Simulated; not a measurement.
# TiAl2: debugging inputs, part 2 of 3

This session on TiAl2 sets out to alter the input in ways that users do by mistake, and trace each outcome to its cause.

DFT PBEsol, scalar-relativistic, plane waves, PAW. Earlier steps stand in the parts before.

The input of step 2, to which the differences refer:

```yaml
crystal:
  lattice:
    - [1.97955, -6.0472, 0.0]
    - [1.97955, 6.0472, 0.0]
    - [0.0, 0.0, 4.0315]
  atoms:
    - { symbol: Ti, position: [0.649, 0.351, 0.0] }
    - { symbol: Ti, position: [0.351, 0.649, 0.0] }
    - { symbol: Al, position: [0.0, 0.0, 0.0] }
    - { symbol: Al, position: [0.824, 0.176, 0.5] }
    - { symbol: Al, position: [0.176, 0.824, 0.5] }
    - { symbol: Al, position: [0.5, 0.5, 0.5] }
basis:
  ecutwfc: 420
kpoints:
  mp_grid: { grid: [10, 10, 10] }
hamiltonian:
  xc: pbesol
scf:
  occupations: { method: gaussian, width: 0.1 }
output:
  forces: true
  stress: true
  eigenvalues: true
  populations: true
```

### Step 4. The cure for trial 1

Input file input.yaml:

```yaml
crystal:
  lattice:
    - [1.97955, -6.0472, 0.0]
    - [1.97955, 6.0472, 0.0]
    - [0.0, 0.0, 4.0315]
  atoms:
    - { symbol: Ti, position: [0.6402220074, 0.3504307192, -0.0046125861] }
    - { symbol: Ti, position: [0.4000301168, 0.7078087143, -0.055613894] }
    - { symbol: Al, position: [-0.0013734884, 0.0171322485, -0.0036138203] }
    - { symbol: Al, position: [0.7532650919, 0.121112459, 0.5109833159] }
    - { symbol: Al, position: [0.2100219324, 0.8488041382, 0.4984910581] }
    - { symbol: Al, position: [0.445320523, 0.4707708193, 0.4756947096] }
basis:
  ecutwfc: 420
kpoints:
  mp_grid: { grid: [6, 6, 6] }
hamiltonian:
  xc: pbesol
scf:
  occupations: { method: gaussian, width: 0.1 }
output:
  forces: true
  stress: true
  eigenvalues: true
relax:
  adjacent_minimum: "off"
  f_tol: 0.005
  max_steps: 100
  cell: { stress_tol: 0.05 }
```

Started as:

```console
$ dft run input.yaml --threads 1 --pin off --max-ram 2560MiB --backend cpu --events-out ev --progress --plain --runs-dir out
```

Standard output:

```text
Warning: RAYON_NUM_THREADS=1 ignored (pool sized by the plan → 1); use --threads N
Engine: dft, x86_64-unknown-linux-gnu
Pseudopotentials: kind: paw
Pseudopotential: Ti, paw, valence charge 12, recommended cutoff 420 eV (normal), Ti.paw
Pseudopotential: Al, paw, valence charge 3, recommended cutoff 420 eV (normal), Al.paw
Functional definition: PBEsol
  exchange = pbesol_x
  correlation = pbesol_c
Crystal: 6 atoms, lattice volume = 96.520 Å³
Basis set: ecut = 420 eV, 1899 PW (Γ), exchange–correlation on 90×90×54 points (8 copies of the dense FFT grid, shifted against one another)
Bands: 24, of which v1, the nominal top of the filled ones, is band 18 counted from 1 (17 counted from 0)
Symmetry: 1 space group operations
Space group: P1 (ITA 1), of the structure as read, at distance tolerance 4.6e-5 Å
k-points: 112 of 216 (time reversal used)
Non-local potential: Ti, projectors of the file, l = 0: 3, l = 1: 2, l = 2: 3, l = 3: 1
Non-local potential: Al, projectors of the file, l = 0: 2, l = 1: 2, l = 2: 1
PAW form: soft (Blöchl's): semilocal exchange-correlation on the pseudo side does not see the compensation charge
PAW frozen core: Ti, regenerated for the run's functional, and the local potential with it (the file was generated under x = pbe(κ = 0.804, μ = 0.2195149727645171), c = pbe(β = 0.06672455060314922))
PAW frozen core: Al, regenerated for the run's functional, and the local potential with it (the file was generated under x = pbe(κ = 0.804, μ = 0.2195149727645171), c = pbe(β = 0.06672455060314922))
PAW one-centre angular grid: Ti, 590 points (default); XC on 64 Gauss nodes
PAW one-centre angular grid: Al, 110 points (default); XC on 64 Gauss nodes
Initial density: superposition of atomic densities (neutral atoms: chi_scale 0, normalization atom), corrected by the library's trained network
Initial wavefunctions: pseudopotential atomic-orbital guess
Functional: x = pbesol(κ = 0.804, μ = 0.12345679012345678), c = pbesol(β = 0.046)
SCF iter   1: F=—  HF=-7047.050352 eV  |F-HF|=—  |Δ(HF+E_count)|=         —  Δρ=4.61e-3  dr2=1.45e-2  ethr=1.77e-3  ⟨swp⟩=6.0  Hψ=13692  notcnv=0
preconditioner: auto → Kerker (q_TF=auto, 2.315 Å⁻¹)  [metal: Δε(μ)=0.000 eV  Ē_g=4.682 eV  σ=0.100 eV  W_gap=0.00  n_scr=26 (ndim 8)  ℏωp=16.9 eV  f_vac=0.000  D(μ)=3.35/eV (n_scr^D=26)]
SCF iter   2: F=—  HF=-7047.047231 eV  |F-HF|=—  |Δ(HF+E_count)|=   3.12e-3  Δρ=2.10e-3  dr2=3.58e-3  ethr=4.03e-5  ⟨swp⟩=2.1  Hψ=5016  notcnv=0  defer=7
SCF iter   3: F=—  HF=-7047.046541 eV  |F-HF|=—  |Δ(HF+E_count)|=   6.91e-4  Δρ=5.32e-4  dr2=3.61e-4  ethr=9.95e-6  ⟨swp⟩=2.4  Hψ=4173  notcnv=0  defer=7
SCF iter   4: F=—  HF=-7047.046467 eV  |F-HF|=—  |Δ(HF+E_count)|=   7.36e-5  Δρ=6.26e-5  dr2=4.92e-6  ethr=1.00e-6  ⟨swp⟩=2.0  Hψ=3549  notcnv=0  defer=7
SCF iter   5: F=—  HF=-7047.046464 eV  |F-HF|=—  |Δ(HF+E_count)|=   3.11e-6  Δρ=1.84e-5  dr2=2.69e-7  ethr=1.37e-8  ⟨swp⟩=2.0  Hψ=3689  notcnv=0  defer=7
SCF iter   6: F=-7047.046464 eV  HF=-7047.046464 eV  |F-HF|=6.49e-9  |Δ(HF+E_count)|=   4.88e-8  Δρ=3.71e-6  dr2=1.40e-8  ethr=2.78e-10  ⟨swp⟩=7.8  Hψ=10931  notcnv=0
SCF 1 converged in 6 iterations: F = -7047.046464 eV  dr2 = 1.40e-8
relax step   1: F+E_penalty+E_count = -7047.04646379 eV  Δ(F+E_penalty+E_count) = +0.000e0 eV  max|allowed force component| = 3.999e0 eV/Å  Δτ_max = 0.0000 Å  P = +3.071 GPa  Ω = 96.520 Å³  (6 SCF iters, dr2 threshold 1.00e-7 eV, accepted)
Crystal: 6 atoms, lattice volume = 93.012 Å³
Basis set: ecut = 420 eV, 1837 PW (Γ), exchange–correlation on 90×90×54 points (8 copies of the dense FFT grid, shifted against one another)
Initial density: handed on by an earlier stage of this run
Initial wavefunctions: those handed on with the density
iter 1 solved again at ethr=2.55e-3 eV; its pass at ethr=3.10e-3 eV (dr2=9.19e-1 eV) is discarded
SCF iter   1: F=—  HF=-7048.410378 eV  |F-HF|=—  |Δ(HF+E_count)|=         —  Δρ=2.10e-2  dr2=9.16e-1  ethr=2.55e-3  ⟨swp⟩=1.0  Hψ=16978  notcnv=0
preconditioner: auto → Kerker (q_TF=auto, 2.329 Å⁻¹)  [metal: Δε(μ)=0.003 eV  Ē_g=4.810 eV  σ=0.100 eV  W_gap=0.02  n_scr=26 (ndim 8)  ℏωp=17.2 eV  f_vac=0.000  D(μ)=3.43/eV (n_scr^D=26)]
SCF iter   2: F=—  HF=-7048.314029 eV  |F-HF|=—  |Δ(HF+E_count)|=   9.63e-2  Δρ=1.04e-2  dr2=2.49e-1  ethr=2.54e-3  ⟨swp⟩=2.0  Hψ=3283  notcnv=0
SCF iter   3: F=—  HF=-7048.269138 eV  |F-HF|=—  |Δ(HF+E_count)|=   4.49e-2  Δρ=1.27e-3  dr2=3.51e-3  ethr=6.92e-4  ⟨swp⟩=2.2  Hψ=4009  notcnv=0
SCF iter   4: F=—  HF=-7048.268495 eV  |F-HF|=—  |Δ(HF+E_count)|=   6.44e-4  Δρ=2.80e-4  dr2=1.25e-4  ethr=9.75e-6  ⟨swp⟩=2.0  Hψ=3728  notcnv=0
SCF iter   5: F=—  HF=-7048.268435 eV  |F-HF|=—  |Δ(HF+E_count)|=   5.99e-5  Δρ=9.28e-5  dr2=1.19e-5  ethr=3.47e-7  ⟨swp⟩=2.4  Hψ=4113  notcnv=0
SCF iter   6: F=—  HF=-7048.268432 eV  |F-HF|=—  |Δ(HF+E_count)|=   2.83e-6  Δρ=3.49e-5  dr2=1.63e-6  ethr=3.32e-8  ⟨swp⟩=2.7  Hψ=4528  notcnv=0
SCF iter   7: F=-7048.268432 eV  HF=-7048.268432 eV  |F-HF|=2.35e-8  |Δ(HF+E_count)|=   3.09e-7  Δρ=6.09e-6  dr2=3.44e-8  ethr=1.67e-9  ⟨swp⟩=6.0  Hψ=11136  notcnv=0
SCF 2 converged in 7 iterations: F = -7048.268432 eV  dr2 = 3.44e-8
relax step   2: F+E_penalty+E_count = -7048.26843185 eV  Δ(F+E_penalty+E_count) = -1.222e0 eV  max|allowed force component| = 1.793e0 eV/Å  Δτ_max = 0.1986 Å  P = +2.167 GPa  Ω = 93.012 Å³  energy of the carried Pulay correction = +9.448e-4 eV  (7 SCF iters, dr2 threshold 6.00e-7 eV, accepted)
Crystal: 6 atoms, lattice volume = 93.227 Å³
iter 1 solved again at ethr=6.81e-4 eV; its pass at ethr=3.10e-3 eV (dr2=2.45e-1 eV) is discarded
SCF iter   1: F=—  HF=-7048.646644 eV  |F-HF|=—  |Δ(HF+E_count)|=         —  Δρ=1.13e-2  dr2=2.43e-1  ethr=6.81e-4  ⟨swp⟩=1.0  Hψ=15869  notcnv=0
preconditioner: auto → Kerker (q_TF=auto, 2.328 Å⁻¹)  [metal: Δε(μ)=0.003 eV  Ē_g=4.817 eV  σ=0.100 eV  W_gap=0.02  n_scr=26 (ndim 8)  ℏωp=17.2 eV  f_vac=0.000  D(μ)=3.21/eV (n_scr^D=26)]
SCF iter   2: F=—  HF=-7048.610238 eV  |F-HF|=—  |Δ(HF+E_count)|=   3.64e-2  Δρ=6.10e-3  dr2=7.76e-2  ethr=6.74e-4  ⟨swp⟩=1.0  Hψ=2688  notcnv=0
SCF iter   3: F=—  HF=-7048.590535 eV  |F-HF|=—  |Δ(HF+E_count)|=   1.97e-2  Δρ=6.38e-4  dr2=6.49e-4  ethr=2.16e-4  ⟨swp⟩=2.0  Hψ=3643  notcnv=0
SCF iter   4: F=—  HF=-7048.590393 eV  |F-HF|=—  |Δ(HF+E_count)|=   1.42e-4  Δρ=1.55e-4  dr2=2.44e-5  ethr=1.80e-6  ⟨swp⟩=2.0  Hψ=3791  notcnv=0
SCF iter   5: F=—  HF=-7048.590343 eV  |F-HF|=—  |Δ(HF+E_count)|=   4.99e-5  Δρ=3.93e-5  dr2=2.21e-6  ethr=6.78e-8  ⟨swp⟩=2.5  Hψ=4300  notcnv=0
SCF iter   6: F=-7048.590342 eV  HF=-7048.590342 eV  |F-HF|=2.19e-7  |Δ(HF+E_count)|=   4.55e-7  Δρ=1.36e-5  dr2=2.44e-7  ethr=1.67e-9  ⟨swp⟩=6.2  Hψ=11591  notcnv=0
SCF 3 converged in 6 iterations: F = -7048.590342 eV  dr2 = 2.44e-7
relax step   3: F+E_penalty+E_count = -7048.59034210 eV  Δ(F+E_penalty+E_count) = -3.219e-1 eV  max|allowed force component| = 6.594e-2 eV/Å  Δτ_max = 0.1586 Å  P = +0.254 GPa  Ω = 93.227 Å³  energy of the carried Pulay correction = +8.858e-4 eV  (6 SCF iters, dr2 threshold 6.00e-7 eV, accepted)
Crystal: 6 atoms, lattice volume = 93.376 Å³
Basis set: ecut = 420 eV, 1843 PW (Γ), exchange–correlation on 90×90×54 points (8 copies of the dense FFT grid, shifted against one another)
iter 1 solved again at ethr=2.20e-6 eV; its pass at ethr=3.10e-3 eV (dr2=7.93e-4 eV) is discarded
SCF iter   1: F=—  HF=-7048.592593 eV  |F-HF|=—  |Δ(HF+E_count)|=         —  Δρ=8.78e-4  dr2=8.62e-4  ethr=2.20e-6  ⟨swp⟩=2.0  Hψ=15140  notcnv=0
preconditioner: auto → Kerker (q_TF=auto, 2.328 Å⁻¹)  [metal: Δε(μ)=0.005 eV  Ē_g=4.806 eV  σ=0.100 eV  W_gap=0.03  n_scr=26 (ndim 8)  ℏωp=17.2 eV  f_vac=0.000  D(μ)=3.22/eV (n_scr^D=26)]
SCF iter   2: F=—  HF=-7048.592452 eV  |F-HF|=—  |Δ(HF+E_count)|=   1.40e-4  Δρ=4.63e-4  dr2=2.80e-4  ethr=2.20e-6  ⟨swp⟩=1.0  Hψ=2689  notcnv=0
SCF iter   3: F=—  HF=-7048.592327 eV  |F-HF|=—  |Δ(HF+E_count)|=   1.26e-4  Δρ=7.10e-5  dr2=8.99e-6  ethr=7.77e-7  ⟨swp⟩=2.4  Hψ=3624  notcnv=0
iter 4 did not close the SCF: its close was put off for the readings that it lacked (scf_convergence_deferred on its scf_iter line)
SCF iter   4: F=-7048.592324 eV  HF=-7048.592324 eV  |F-HF|=2.94e-7  |Δ(HF+E_count)|=   2.96e-6  Δρ=2.09e-5  dr2=4.24e-7  ethr=2.50e-8  ⟨swp⟩=2.0  Hψ=3615  notcnv=0
iter 5 did not close the SCF: its close was put off for the readings that it lacked (scf_convergence_deferred on its scf_iter line)
SCF iter   5: F=-7048.592324 eV  HF=-7048.592324 eV  |F-HF|=2.06e-8  |Δ(HF+E_count)|=   9.02e-8  Δρ=6.27e-6  dr2=3.37e-8  ethr=1.18e-9  ⟨swp⟩=2.4  Hψ=4272  notcnv=0
SCF iter   6: F=-7048.592324 eV  HF=-7048.592324 eV  |F-HF|=1.03e-9  |Δ(HF+E_count)|=   6.42e-9  Δρ=1.31e-6  dr2=1.79e-9  ethr=9.36e-11  ⟨swp⟩=1.4  Hψ=7932  notcnv=0
SCF 4 converged in 6 iterations: F = -7048.592324 eV  dr2 = 1.79e-9
relax step   4: F+E_penalty+E_count = -7048.59232375 eV  Δ(F+E_penalty+E_count) = -1.982e-3 eV  max|allowed force component| = 2.234e-2 eV/Å  Δτ_max = 0.0087 Å  P = +0.029 GPa  Ω = 93.376 Å³  energy of the carried Pulay correction = +8.450e-4 eV  (6 SCF iters, dr2 threshold 6.00e-7 eV, accepted)
Crystal: 6 atoms, lattice volume = 93.403 Å³
iter 1 solved again at ethr=7.28e-7 eV; its pass at ethr=3.10e-3 eV (dr2=2.62e-4 eV) is discarded
SCF iter   1: F=—  HF=-7048.592541 eV  |F-HF|=—  |Δ(HF+E_count)|=         —  Δρ=3.45e-4  dr2=2.67e-4  ethr=7.28e-7  ⟨swp⟩=2.7  Hψ=14470  notcnv=0
preconditioner: auto → Kerker (q_TF=auto, 2.327 Å⁻¹)  [metal: Δε(μ)=0.013 eV  Ē_g=4.807 eV  σ=0.100 eV  W_gap=0.07  n_scr=26 (ndim 8)  ℏωp=17.2 eV  f_vac=0.000  D(μ)=3.25/eV (n_scr^D=26)]
SCF iter   2: F=—  HF=-7048.592512 eV  |F-HF|=—  |Δ(HF+E_count)|=   2.94e-5  Δρ=1.81e-4  dr2=9.33e-5  ethr=7.28e-7  ⟨swp⟩=1.0  Hψ=2690  notcnv=0
SCF iter   3: F=—  HF=-7048.592443 eV  |F-HF|=—  |Δ(HF+E_count)|=   6.88e-5  Δρ=3.15e-5  dr2=3.06e-6  ethr=2.59e-7  ⟨swp⟩=2.0  Hψ=3426  notcnv=0
SCF iter   4: F=—  HF=-7048.592440 eV  |F-HF|=—  |Δ(HF+E_count)|=   3.03e-6  Δρ=1.10e-5  dr2=1.13e-7  ethr=8.51e-9  ⟨swp⟩=2.0  Hψ=3523  notcnv=0
iter 5 did not close the SCF: its close was put off for the readings that it lacked (scf_convergence_deferred on its scf_iter line)
SCF iter   5: F=-7048.592440 eV  HF=-7048.592440 eV  |F-HF|=3.37e-9  |Δ(HF+E_count)|=   2.66e-8  Δρ=2.83e-6  dr2=6.14e-9  ethr=3.14e-10  ⟨swp⟩=2.3  Hψ=4119  notcnv=0
SCF iter   6: F=-7048.592440 eV  HF=-7048.592440 eV  |F-HF|=1.71e-10  |Δ(HF+E_count)|=   1.88e-9  Δρ=5.65e-7  dr2=3.00e-10  ethr=1.70e-11  ⟨swp⟩=1.8  Hψ=7955  notcnv=0
SCF 5 converged in 6 iterations: F = -7048.592440 eV  dr2 = 3.00e-10
relax step   5: F+E_penalty+E_count = -7048.59243984 eV  Δ(F+E_penalty+E_count) = -1.161e-4 eV  max|allowed force component| = 4.775e-3 eV/Å  Δτ_max = 0.0028 Å  P = +0.001 GPa  Ω = 93.403 Å³  energy of the carried Pulay correction = +8.377e-4 eV  (6 SCF iters, dr2 threshold 7.16e-8 eV, accepted)
Initial wavefunctions: pseudopotential atomic-orbital guess (no wavefunctions were taken with the density)
iter 1 solved again at ethr=1.26e-7 eV; its pass at ethr=3.10e-3 eV (dr2=4.53e-5 eV) is discarded
SCF iter   1: F=—  HF=-7048.591757 eV  |F-HF|=—  |Δ(HF+E_count)|=         —  Δρ=2.41e-5  dr2=7.22e-8  ethr=1.26e-7  ⟨swp⟩=2.8  Hψ=19801  notcnv=0
preconditioner: auto → Kerker (q_TF=auto, 2.327 Å⁻¹)  [metal: Δε(μ)=0.012 eV  Ē_g=4.806 eV  σ=0.100 eV  W_gap=0.06  n_scr=26 (ndim 8)  ℏωp=17.2 eV  f_vac=0.000  D(μ)=3.25/eV (n_scr^D=26)]
SCF iter   2: F=—  HF=-7048.591710 eV  |F-HF|=—  |Δ(HF+E_count)|=   4.73e-5  Δρ=1.25e-5  dr2=1.61e-8  ethr=2.01e-10  ⟨swp⟩=2.0  Hψ=3821  notcnv=0
SCF iter   3: F=—  HF=-7048.591710 eV  |F-HF|=—  |Δ(HF+E_count)|=   3.53e-8  Δρ=1.32e-6  dr2=3.32e-10  ethr=4.48e-11  ⟨swp⟩=2.6  Hψ=3800  notcnv=0
iter 4 did not close the SCF: its close was put off for the readings that it lacked (scf_convergence_deferred on its scf_iter line)
SCF iter   4: F=-7048.591710 eV  HF=-7048.591710 eV  |F-HF|=1.09e-11  |Δ(HF+E_count)|=  3.82e-10  Δρ=2.14e-7  dr2=3.60e-11  ethr=1.00e-12  ⟨swp⟩=2.0  Hψ=3782  notcnv=0
iter 5 did not close the SCF: its close was put off for the readings that it lacked (scf_convergence_deferred on its scf_iter line)
SCF iter   5: F=-7048.591710 eV  HF=-7048.591710 eV  |F-HF|=0.00e0  |Δ(HF+E_count)|=  1.82e-12  Δρ=4.03e-8  dr2=1.85e-12  ethr=1.00e-12  ⟨swp⟩=1.0  Hψ=2688  notcnv=0
iter 6 did not close the SCF: its close was put off for the readings that it lacked (scf_convergence_deferred on its scf_iter line)
SCF iter   6: F=-7048.591710 eV  HF=-7048.591710 eV  |F-HF|=9.09e-13  |Δ(HF+E_count)|=  9.09e-13  Δρ=1.04e-8  dr2=9.82e-14  ethr=1.00e-12  ⟨swp⟩=1.0  Hψ=2688  notcnv=0
iter 7 did not close the SCF: its close was put off for the readings that it lacked (scf_convergence_deferred on its scf_iter line)
SCF iter   7: F=-7048.591710 eV  HF=-7048.591710 eV  |F-HF|=2.73e-12  |Δ(HF+E_count)|=  2.73e-12  Δρ=2.36e-9  dr2=5.31e-15  ethr=1.00e-12  ⟨swp⟩=1.0  Hψ=2688  notcnv=0
SCF iter   8: F=-7048.591710 eV  HF=-7048.591710 eV  |F-HF|=0.00e0  |Δ(HF+E_count)|=  9.09e-13  Δρ=9.37e-10  dr2=9.78e-16  ethr=1.00e-12  ⟨swp⟩=1.0  Hψ=5824  notcnv=0
SCF 6 converged in 8 iterations: F = -7048.591710 eV  dr2 = 9.78e-16
relax step   6: F+E_penalty+E_count = -7048.59170966 eV  Δ(F+E_penalty+E_count) = +7.302e-4 eV  max|allowed force component| = 4.705e-3 eV/Å  Δτ_max = 0.0000 Å  P = -0.012 GPa  Ω = 93.403 Å³  stress off target by 2.96e-2 GPa  SCF on the basis re-selected at this cell (its energy is not comparable with the rows above)  (8 SCF iters)
basis re-selected at this cell: Δ(F+E_penalty+E_count) = +7.302e-4 eV, ΔP = -0.013 GPa vs the last step (what re-selecting the basis moved, of the pressure what is left beyond the Pulay correction that the steps carried, after the strain that the cell walked since its last selection, with what the two solves' SCF thresholds leave and, on support functions, any second-order correction that the steps lacked; it is no measure of the basis error at this ecutwfc). This SCF's stress stands 2.96e-2 GPa from its target on what of the cell is left free (relax.cell.stress_tol is 5.00e-2 GPa) and its largest allowed force component is 4.71e-3 eV/Å (relax.f_tol is 5.00e-3 eV/Å): within both
SCF converged after 8 iterations
Free energy (F): -7048.591710 eV
Harris-Foulkes:  -7048.591710 eV  (|F-HF|=0.00e0)
Internal energy: -7048.575443 eV  (E = F + TS)
E sigma→0 (E₀):  -7048.583576 eV
Entropy (-TS):   -0.016267 eV (-2.711 meV/atom)
Fermi energy:    10.478148 eV
--- Per-component energies (eV) ---
  E_band       = -311.108347
  E_kinetic    = 642.578464
  E_local      = -2324.511479  (includes V_loc(G=0)·N_el)
  E_nonlocal   = 62.604000
  E_hartree    = 1014.733432
  E_xc         = -353.903978
  E_vxc        = -363.385399  (∫ρ·V_xc dr)
  E_paw        = -3865.912232  (= ΣΔE_a)
  E_vpaw       = -357.861021  (= ΣTr[D̂ρ^β])
  E_aug_tail   = 0.000224  (compensation charges beyond the density's cutoff)
  E_ewald      = -2224.519198
  E_core_change = 0.355325  (= ΣΔE_core)
  E_smearing   = -0.016267  (= −TS)
  E_closure    = -0.000000  (closes the sum)
  Σ components = -7048.591710   (vs F -7048.591710, Δ=0.00e0)
--- Forces (eV/Å), atoms counted from 1 ---
  atom   1  Ti    -0.00010880    -0.00470542     0.00021065
  atom   2  Ti     0.00010649     0.00469994    -0.00021208
  atom   3  Al    -0.00000979    -0.00000226    -0.00000878
  atom   4  Al     0.00000936     0.00238619    -0.00011450
  atom   5  Al    -0.00002319    -0.00236276     0.00011022
  atom   6  Al     0.00002593    -0.00001577     0.00001121
  max |Σ_I F_I| component: 3.29e-6 eV/Å
--- Stress (GPa, compression-positive) ---
        0.002719      -0.001280      -0.000930
       -0.001280      -0.010084      -0.001132
       -0.000930      -0.001132      -0.029509
  P = ⅓ Tr σ = -0.0123 GPa (-0.123 kbar)
--- Band table (eV; the first three rows and the last of 112) ---
  k-point 0: bands = ["-45.9346", "-45.9030", "-22.4074", "-22.3725", "-22.3663", "-22.3424", "-22.2400", "-22.1975", "0.3508", "4.3906", "4.4759", "8.2272", "8.5938", "8.7292", "8.8650", "9.7442", "9.9429", "9.9775", "10.8426", "11.0299", "11.3370", "11.4790", "11.5209", "13.4574"]
  k-point 1: bands = ["-45.9344", "-45.9029", "-22.4127", "-22.3767", "-22.3656", "-22.3420", "-22.2397", "-22.1972", "0.6178", "4.5111", "4.7232", "6.5847", "8.6451", "8.8366", "8.9942", "9.6321", "9.8232", "10.4830", "10.6326", "10.7927", "11.1945", "11.6211", "12.3846", "13.5131"]
  k-point 2: bands = ["-45.9340", "-45.9025", "-22.4232", "-22.3851", "-22.3643", "-22.3413", "-22.2391", "-22.1966", "1.3850", "4.3978", "5.0853", "5.4176", "7.9314", "8.2484", "9.1135", "9.3384", "10.4047", "10.5057", "10.6493", "10.9686", "11.2489", "11.7780", "12.6274", "12.7330"]
  k-point 111: bands = ["-45.9330", "-45.9032", "-22.4262", "-22.3916", "-22.3468", "-22.3422", "-22.2375", "-22.2136", "2.8025", "3.4448", "3.7163", "5.5837", "8.2835", "8.3654", "8.4895", "9.6318", "10.5468", "11.3059", "11.4134", "11.8401", "11.9504", "12.2191", "12.2329", "12.6583"]
--- Relaxed structure (5 steps of the walk, 5 accepted, 1 SCFs on fresh bases) ---
  F+E_penalty+E_count = -7048.59170966 eV   max|allowed force component| = 4.705e-3 eV/Å   (the final SCF, on the basis selected at the relaxed cell)
  cell:  # Å, volume = 93.4028 Å³
    - [1.9485350698284907, -6.026332701821754, -2.3365846851769032e-5]
    - [1.9486293030957778, 6.026363549067464, 4.1236988884299414e-5]
    - [1.8197951328369138e-5, 2.1534456630338004e-5, 3.977013000752866]
  atoms:
    - { symbol: Ti, position: [0.6476103102514963, 0.3463232317256281, -0.01311691743940091] }
    - { symbol: Ti, position: [0.33488527678563457, 0.6590301590067783, -0.01310685253910582] }
    - { symbol: Al, position: [-0.00875224834077178, 0.002676616313082951, -0.01311165699212611] }
    - { symbol: Al, position: [0.8184720048162838, 0.17545027259317267, 0.4868939118546124] }
    - { symbol: Al, position: [0.16402416438459597, 0.8299030407535386, 0.48688243030771206] }
    - { symbol: Al, position: [0.49124667520276155, 0.5026757781077994, 0.4868878680083087] }
```

Run time: 78 s. Hardware: 1 thread of Intel Xeon 6975P-C (Granite Rapids), shared host; peak memory 0.58 GiB.

Relaxation path:

| step | E - E(step 1) (eV/cell) | largest force component (eV/Å) | pressure (GPa) | volume (Å³) |
| --- | --- | --- | --- | --- |
| 1 | 0.0000 | 3.9988 | 3.07 | 96.52 |
| 2 | -1.2220 | 1.7932 | 2.17 | 93.01 |
| 3 | -1.5439 | 0.0659 | 0.25 | 93.23 |
| 4 | -1.5459 | 0.0223 | 0.03 | 93.38 |
| 5 | -1.5460 | 0.0048 | 0.00 | 93.40 |
| 6 | -1.5452 | 0.0047 | -0.01 | 93.40 |

Step 1 is the start. Step 6 repeats the geometry before it on a plane-wave basis chosen anew for that cell, so its energy need not be comparable with the rows above.

|  | before | after | change |
| --- | --- | --- | --- |
| a (Å) | 6.363 | 6.334 | -0.5 % |
| b (Å) | 6.363 | 6.334 | -0.5 % |
| c (Å) | 4.032 | 3.977 | -1.4 % |
| γ (°) | 143.75 | 144.16 | +0.3 % |
| volume (Å³/atom) | 16.09 | 15.57 | -3.2 % |
| shortest distance (Å) | 2.301 | 2.695 | +17.1 % |
| space group (0.01 Å) | P1 | Cmmm | changed |

This run gives -1174.7639 eV/atom at zero smearing, volume 15.57 Å³/atom and no gap on the mesh.

(Continued in part 3 of 3.)
